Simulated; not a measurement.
# TaNi3: a scan of the volume

The task, for TaNi3: follow energy and moments against volume.

Method: DFT PBEsol, scalar-relativistic, plane waves, PAW.

## Step 1: The structure to begin with

Symmetry: I4/mmm, No. 139, tetragonal system. Conventional cell: a = 3.627 Å, b = 3.627 Å, c = 7.455 Å, α = 90.00°, β = 90.00°, γ = 90.00°. Ta (site symmetry 4/mmm) has 12 Ni at 2.56 to 2.60 Å as nearest neighbours. Ni (site symmetry -4m2) has 8 Ni at 2.56 to 2.60 Å and 4 Ta at 2.60 Å as nearest neighbours. Ni (site symmetry 4/mmm) has 4 Ta at 2.56 Å and 8 Ni at 2.60 Å as nearest neighbours.

Coordinates:

```cif
data_structure
_symmetry_space_group_name_H-M 'I4/mmm'
_symmetry_Int_Tables_number 139
_cell_length_a 3.6270
_cell_length_b 3.6270
_cell_length_c 7.4550
_cell_angle_alpha 90.000
_cell_angle_beta 90.000
_cell_angle_gamma 90.000
_cell_volume 98.07
loop_
_atom_site_label
_atom_site_type_symbol
_atom_site_symmetry_multiplicity
_atom_site_Wyckoff_symbol
_atom_site_fract_x
_atom_site_fract_y
_atom_site_fract_z
_atom_site_occupancy
Ta1 Ta 2 a 0.00000 0.00000 0.00000 1
Ni1 Ni 4 d 0.00000 0.50000 0.25000 1
Ni2 Ni 2 b 0.50000 0.50000 0.00000 1
```

The structure comes from the Crystallography Open Database; it is used as listed.

## Step 2: The base run, which the others are set against

input.yaml

```yaml
crystal:
  lattice:
    - [-1.8135, 1.8135, 3.7275]
    - [1.8135, -1.8135, 3.7275]
    - [1.8135, 1.8135, -3.7275]
  atoms:
    - { symbol: Ta, position: [0.0, 0.0, 0.0] }
    - { symbol: Ni, position: [0.75, 0.25, 0.5] }
    - { symbol: Ni, position: [0.25, 0.75, 0.5] }
    - { symbol: Ni, position: [0.5, 0.5, 0.0] }
basis:
  ecutwfc: 420
kpoints:
  mp_grid: { grid: [16, 16, 16] }
hamiltonian:
  xc: pbesol
scf:
  occupations: { method: gaussian, width: 0.1 }
output:
  forces: true
  stress: true
  eigenvalues: true
  populations: true
```

It was run beforehand and gave: -6805.7360 eV/atom at zero smearing, pressure -6.80 GPa, largest force 0.000 eV/Å, no gap on the mesh, in 7 SCF cycles and 39 s.

## Step 3: V/V0 = 1.06, start: large parallel starting moments

input.yaml

```yaml
crystal:
  lattice:
    - [-1.8490678535, 1.8490678535, 3.8006067956]
    - [1.8490678535, -1.8490678535, 3.8006067956]
    - [1.8490678535, 1.8490678535, -3.8006067956]
  atoms:
    - { symbol: Ta, position: [0.0, 0.0, 0.0] }
    - { symbol: Ni, position: [0.75, 0.25, 0.5], spin: 3.5 }
    - { symbol: Ni, position: [0.25, 0.75, 0.5], spin: 3.5 }
    - { symbol: Ni, position: [0.5, 0.5, 0.0], spin: 3.5 }
basis:
  ecutwfc: 420
kpoints:
  mp_grid: { grid: [16, 16, 16] }
hamiltonian:
  xc: pbesol
scf:
  occupations: { method: gaussian, width: 0.1 }
  lower_state_search: "off"
output:
  forces: true
  stress: true
  eigenvalues: true
  populations: true
magnetization:
  spin_polarized: true
```

Run with:

```sh
> dft run input.yaml --threads 1 --pin off --max-ram 2560MiB --backend cpu --events-out ev --progress --plain --runs-dir out
```

Standard output (excerpt; [...] marks lines left out):

```text
Warning: RAYON_NUM_THREADS=1 ignored (pool sized by the plan → 1); use --threads N
[...]
Pseudopotentials: kind: paw
Pseudopotential: Ta, paw, valence charge 13, recommended cutoff 420 eV (normal), Ta.paw
Pseudopotential: Ni, paw, valence charge 18, recommended cutoff 420 eV (normal), Ni.paw
Functional definition: PBEsol
[...]
Crystal: 4 atoms, lattice volume = 51.978 Å³
Basis set: ecut = 420 eV, 1033 PW (Γ), exchange–correlation on 64×64×64 points (8 copies of the dense FFT grid, shifted against one another)
Bands: 47, of which v1, the nominal top of the filled ones, is band 34 counted from 1 (33 counted from 0)
Symmetry: 16 space group operations
Space group: I4/mmm (ITA 139), of the structure as read, at distance tolerance 3.7e-5 Å
Magnetic group: BNS 139.531 (UNI 1191), of the structure as read, at distance tolerance 3.7e-5 Å
k-points: 349 of 4096
[...]
Starting moments: Σ|m| = 10.5 μB on 3 of 4 sites
[...]
SCF iter   1: F=—  HF=-27217.836328 eV  |F-HF|=—  |Δ(HF+E_count)|=         —  Δρ=2.88e-1 (↑2.47e-1 ↓2.88e-1)  dr2=3.89e0  dr2_m=3.37e1  M=2.207 μB ∫|m|=3.200 μB  β_m=0.30  ethr=3.10e-3  ⟨swp⟩=5.9  Hψ=110479  notcnv=0  defer=162
[...]
spin=Collinear: Kerker preconditioning applied to the charge; magnetization (m = ρ↑ − ρ↓) channel mixes plain (no charge-response kernel on spin).
[...]
spin-set hold released at iteration 10 (site moments contracting): the magnetisation degrees of freedom join the quasi-Newton model from the next iteration; the mixer history was flushed
[...]
SCF iter  21: F=-27222.716702 eV  HF=-27222.716702 eV  |F-HF|=1.43e-9  |Δ(HF+E_count)|=   3.62e-9  Δρ=1.10e-6 (↑1.10e-6 ↓9.74e-7)  dr2=1.59e-9  dr2_m=4.84e-11  M=0.000 μB ∫|m|=0.000 μB  ethr=8.47e-11  ⟨swp⟩=2.2  Hψ=86908  notcnv=0
WARN: the starting moments were not kept: the SCF closed with an absolute magnetisation of 1.0e-5 μB, where they sum to 10.5 μB in size (3 sites). That is at most 0.1 of that sum. Measured as dr2_m measures the in/out step, that magnetisation stands 1.2e-11 eV from none, at or under the [...]
SCF converged after 21 iterations
Magnetization: 0.0000 μB (33.5000 up, 33.5000 down)
Absolute magnetization: 0.0000 μB (∫|ρ↑−ρ↓|, with the PAW one-centre terms)
Spin contamination: 0.0000 ħ² per cell (⟨S²⟩ above its minimum at these occupations)
Per-site moments (μB) at R_I (Å): [(3.415903568927257e-6, 1.0786779449192205), (-1.2350838757647532e-7, 1.0786779449192205), (-1.235083875187372e-7, 1.0786779449192205), (-7.390598533541921e-7, 1.0786779449192205)]
Free energy (F): -27222.716702 eV
[...]
E sigma→0 (E₀):  -27222.712969 eV
Entropy (-TS):   -0.007465 eV (-1.866 meV/atom)
Fermi energy:    17.848252 eV
[...]
--- Forces (eV/Å), atoms counted from 1 ---
  atom   1  Ta    -0.00000000     0.00000000    -0.00000000
  atom   2  Ni    -0.00000000     0.00000000     0.00000000
  atom   3  Ni     0.00000000     0.00000000     0.00000000
  atom   4  Ni    -0.00000000     0.00000000     0.00000000
[...]
--- Stress (GPa, compression-positive) ---
      -17.870914       0.000000       0.000000
        0.000000     -17.870914       0.000000
       -0.000000       0.000000     -17.331844
  P = ⅓ Tr σ = -17.6912 GPa (-176.912 kbar)
--- Band table (eV; the first three rows and the last of 698) ---
[...]
--- Löwdin populations: 4 sites ---
  site symbol       q [e]    m [muB]
     0     Ta     13.0076     0.0000
     1     Ni     17.7174    -0.0000
     2     Ni     17.7174    -0.0000
     3     Ni     17.7763    -0.0000
  spilling = 0.011660 (of n_electrons = 67.000000)
```

Run time: 2.8 min. Hardware: 1 thread of Arm Neoverse V2, shared host; peak memory 1.2 GiB.

Read-out: -6805.6782 eV/atom at zero smearing, pressure -17.69 GPa and no gap on the mesh. The moments have vanished. The log warns that the starting moments were lost.

## Step 4: V/V0 = 1.12, start: large parallel starting moments

Edit input.yaml of step 3 so:

```diff
@@ -2,5 +2,5 @@
   lattice:
-    - [-1.8490678535, 1.8490678535, 3.8006067956]
-    - [1.8490678535, -1.8490678535, 3.8006067956]
-    - [1.8490678535, 1.8490678535, -3.8006067956]
+    - [-1.8833176107, 1.8833176107, 3.8710043529]
+    - [1.8833176107, -1.8833176107, 3.8710043529]
+    - [1.8833176107, 1.8833176107, -3.8710043529]
   atoms:
```

Run with:

```sh
> dft run input.yaml --threads 1 --pin off --max-ram 2560MiB --backend cpu --events-out ev --progress --plain --runs-dir out
```

Standard output (excerpt; [...] marks lines left out):

```text
Warning: RAYON_NUM_THREADS=1 ignored (pool sized by the plan → 1); use --threads N
[...]
[... 4 set-up lines as earlier in the session ...]
[...]
Crystal: 4 atoms, lattice volume = 54.920 Å³
Basis set: ecut = 420 eV, 1049 PW (Γ), exchange–correlation on 64×64×64 points (8 copies of the dense FFT grid, shifted against one another)
Bands: 47, of which v1, the nominal top of the filled ones, is band 34 counted from 1 (33 counted from 0)
[... 1 set-up line as earlier in the session ...]
Space group: I4/mmm (ITA 139), of the structure as read, at distance tolerance 3.8e-5 Å
Magnetic group: BNS 139.531 (UNI 1191), of the structure as read, at distance tolerance 3.8e-5 Å
k-points: 349 of 4096
[...]
Starting moments: Σ|m| = 10.5 μB on 3 of 4 sites
[...]
WARN: the starting moments were not kept: the SCF closed with an absolute magnetisation of 5.8e-6 μB, where they sum to 10.5 μB in size (3 sites). That is at most 0.1 of that sum. Measured as dr2_m measures the in/out step, that magnetisation stands 9.0e-12 eV from none, at or under the [...]
Per-site moments (μB) at R_I (Å): [(1.600380347026041e-6, 1.0986579892645636), (2.616985683602285e-7, 1.0986579892645636), (2.6169856874166926e-7, 1.0986579892645636), (-1.337651167768624e-6, 1.0986579892645636)]
Free energy (F): -27222.317092 eV
[...]
E sigma→0 (E₀):  -27222.313083 eV
Entropy (-TS):   -0.008018 eV (-2.005 meV/atom)
Fermi energy:    16.664243 eV
[...]
--- Forces (eV/Å), atoms counted from 1 ---
  atom   1  Ta    -0.00000000     0.00000000    -0.00000000
  atom   2  Ni     0.00000000    -0.00000000     0.00000000
  atom   3  Ni     0.00000000    -0.00000000     0.00000000
  atom   4  Ni    -0.00000000     0.00000000    -0.00000000
[...]
--- Stress (GPa, compression-positive) ---
      -25.582004       0.000000       0.000000
        0.000000     -25.582004      -0.000000
       -0.000000      -0.000000     -24.961383
  P = ⅓ Tr σ = -25.3751 GPa (-253.751 kbar)
--- Band table (eV; the first three rows and the last of 698) ---
[...]
--- Löwdin populations: 4 sites ---
  site symbol       q [e]    m [muB]
     0     Ta     12.9807     0.0000
     1     Ni     17.7225     0.0000
     2     Ni     17.7225     0.0000
     3     Ni     17.7804    -0.0000
  spilling = 0.011850 (of n_electrons = 67.000000)
```

Run time: 3.3 min. Hardware: 1 thread of Arm Neoverse V2, shared host; peak memory 1.2 GiB.

This run gives -6805.5783 eV/atom at zero smearing, pressure -25.38 GPa and no gap on the mesh. The moments have vanished. The log warns that the starting moments were lost.

## Step 5: V/V0 = 1.2, start: large parallel starting moments

Edit input.yaml of step 4 so:

```diff
@@ -2,5 +2,5 @@
   lattice:
-    - [-1.8833176107, 1.8833176107, 3.8710043529]
-    - [1.8833176107, -1.8833176107, 3.8710043529]
-    - [1.8833176107, 1.8833176107, -3.8710043529]
+    - [-1.9271313152, 1.9271313152, 3.9610598166]
+    - [1.9271313152, -1.9271313152, 3.9610598166]
+    - [1.9271313152, 1.9271313152, -3.9610598166]
   atoms:
```

Run with:

```sh
> dft run input.yaml --threads 1 --pin off --max-ram 2560MiB --backend cpu --events-out ev --progress --plain --runs-dir out
```

Standard output (excerpt; [...] marks lines left out):

```text
Warning: RAYON_NUM_THREADS=1 ignored (pool sized by the plan → 1); use --threads N
[...]
[... 4 set-up lines as earlier in the session ...]
[...]
Crystal: 4 atoms, lattice volume = 58.843 Å³
Basis set: ecut = 420 eV, 1153 PW (Γ), exchange–correlation on 72×72×72 points (8 copies of the dense FFT grid, shifted against one another)
Bands: 47, of which v1, the nominal top of the filled ones, is band 34 counted from 1 (33 counted from 0)
[... 1 set-up line as earlier in the session ...]
Space group: I4/mmm (ITA 139), of the structure as read, at distance tolerance 3.9e-5 Å
Magnetic group: BNS 139.531 (UNI 1191), of the structure as read, at distance tolerance 3.9e-5 Å
k-points: 349 of 4096
[...]
Starting moments: Σ|m| = 10.5 μB on 3 of 4 sites
[...]
WARN: the starting moments were not kept: the SCF closed with an absolute magnetisation of 6.5e-6 μB, where they sum to 10.5 μB in size (3 sites). That is at most 0.1 of that sum. Measured as dr2_m measures the in/out step, that magnetisation stands 1.1e-11 eV from none, at or under the [...]
Per-site moments (μB) at R_I (Å): [(2.2446487326195074e-6, 1.1242172875022678), (-2.7966364634137614e-7, 1.1242172875022678), (-2.7966364642094355e-7, 1.1242172875022678), (-1.5525810418562772e-6, 1.1242172875022678)]
Free energy (F): -27221.606577 eV
[...]
E sigma→0 (E₀):  -27221.602179 eV
Entropy (-TS):   -0.008796 eV (-2.199 meV/atom)
Fermi energy:    15.270158 eV
[...]
--- Forces (eV/Å), atoms counted from 1 ---
  atom   1  Ta     0.00000000     0.00000000    -0.00000000
  atom   2  Ni     0.00000000     0.00000000     0.00000000
  atom   3  Ni    -0.00000000     0.00000000     0.00000000
  atom   4  Ni    -0.00000000     0.00000000    -0.00000000
[...]
--- Stress (GPa, compression-positive) ---
      -32.332585       0.000000       0.000000
        0.000000     -32.332585       0.000000
        0.000000       0.000000     -31.631744
  P = ⅓ Tr σ = -32.0990 GPa (-320.990 kbar)
--- Band table (eV; the first three rows and the last of 698) ---
[...]
--- Löwdin populations: 4 sites ---
  site symbol       q [e]    m [muB]
     0     Ta     12.9509     0.0000
     1     Ni     17.7289    -0.0000
     2     Ni     17.7289    -0.0000
     3     Ni     17.7848    -0.0000
  spilling = 0.012035 (of n_electrons = 67.000000)
```

It took 3.4 min on 1 thread of Arm Neoverse V2, shared host; peak memory 1.3 GiB.

Read-out: -6805.4005 eV/atom at zero smearing, pressure -32.10 GPa and no gap on the mesh. The moments have vanished. The log warns that the starting moments were lost.

## Step 6: V/V0 = 1.3, start: large parallel starting moments

Edit input.yaml of step 5 so:

```diff
@@ -2,5 +2,5 @@
   lattice:
-    - [-1.9271313152, 1.9271313152, 3.9610598166]
-    - [1.9271313152, -1.9271313152, 3.9610598166]
-    - [1.9271313152, 1.9271313152, -3.9610598166]
+    - [-1.9792409934, 1.9792409934, 4.0681669716]
+    - [1.9792409934, -1.9792409934, 4.0681669716]
+    - [1.9792409934, 1.9792409934, -4.0681669716]
   atoms:
```

Run with:

```sh
> dft run input.yaml --threads 1 --pin off --max-ram 2560MiB --backend cpu --events-out ev --progress --plain --runs-dir out
```

Standard output (excerpt; [...] marks lines left out):

```text
Warning: RAYON_NUM_THREADS=1 ignored (pool sized by the plan → 1); use --threads N
[...]
[... 4 set-up lines as earlier in the session ...]
[...]
Crystal: 4 atoms, lattice volume = 63.746 Å³
Basis set: ecut = 420 eV, 1249 PW (Γ), exchange–correlation on 72×72×72 points (8 copies of the dense FFT grid, shifted against one another)
Bands: 47, of which v1, the nominal top of the filled ones, is band 34 counted from 1 (33 counted from 0)
[... 1 set-up line as earlier in the session ...]
Space group: I4/mmm (ITA 139), of the structure as read, at distance tolerance 4.0e-5 Å
Magnetic group: BNS 139.531 (UNI 1191), of the structure as read, at distance tolerance 4.0e-5 Å
k-points: 349 of 4096
[...]
Starting moments: Σ|m| = 10.5 μB on 3 of 4 sites
[...]
WARN: the starting moments were not kept: the SCF closed with an absolute magnetisation of 1.6e-5 μB, where they sum to 10.5 μB in size (3 sites). That is at most 0.1 of that sum. Measured as dr2_m measures the in/out step, that magnetisation stands 5.6e-11 eV from none, at or under the [...]
Per-site moments (μB) at R_I (Å): [(5.1406566586379995e-6, 1.1546161506293195), (-2.3146371578785687e-6, 1.1546161506293195), (-2.3146371579162362e-6, 1.1546161506293195), (-1.845076157169768e-6, 1.1546161506293195)]
Free energy (F): -27220.544858 eV
[...]
E sigma→0 (E₀):  -27220.539989 eV
Entropy (-TS):   -0.009737 eV (-2.434 meV/atom)
Fermi energy:    13.769535 eV
[...]
--- Forces (eV/Å), atoms counted from 1 ---
  atom   1  Ta    -0.00000000     0.00000000    -0.00000000
  atom   2  Ni     0.00000000     0.00000000     0.00000000
  atom   3  Ni    -0.00000000    -0.00000000     0.00000000
  atom   4  Ni    -0.00000000    -0.00000000     0.00000000
[...]
--- Stress (GPa, compression-positive) ---
      -36.977578       0.000000      -0.000000
        0.000000     -36.977578      -0.000000
        0.000000       0.000000     -36.213137
  P = ⅓ Tr σ = -36.7228 GPa (-367.228 kbar)
--- Band table (eV; the first three rows and the last of 698) ---
[...]
--- Löwdin populations: 4 sites ---
  site symbol       q [e]    m [muB]
     0     Ta     12.9222     0.0000
     1     Ni     17.7369    -0.0000
     2     Ni     17.7369    -0.0000
     3     Ni     17.7891    -0.0000
  spilling = 0.012161 (of n_electrons = 67.000000)
```

Run time: 3.6 min. Hardware: 1 thread of Arm Neoverse V2, shared host; peak memory 1.4 GiB.

This run gives -6805.1350 eV/atom at zero smearing, pressure -36.72 GPa and no gap on the mesh. The moments have vanished. The log warns that the starting moments were lost.

## Step 7: The sweep of the volume side by side

The cell is scaled evenly at fixed fractional positions; V0 is the volume of the base cell. Start: large parallel starting moments.

```csv
V/V0,energy above the lowest (meV/atom),pressure (GPa)
1.06,0.00,-17.7
1.12,100.0,-25.4
1.20,278,-32.1
1.30,543,-36.7
```

## Step 8: Outcome

| quantity | value |
| --- | --- |
| lowest point, start “large parallel starting moments” | V/V0 = 1.06 |

In words: For the start “large parallel starting moments” the lowest point lies at V/V0 = 1.06, the smallest volume tried; all points are expanded cells, and the minimum lies below them. From this start no run keeps a moment; that shows where this start leads, and other orders were not tried at these volumes. Spin-orbit coupling is left out for Ta.
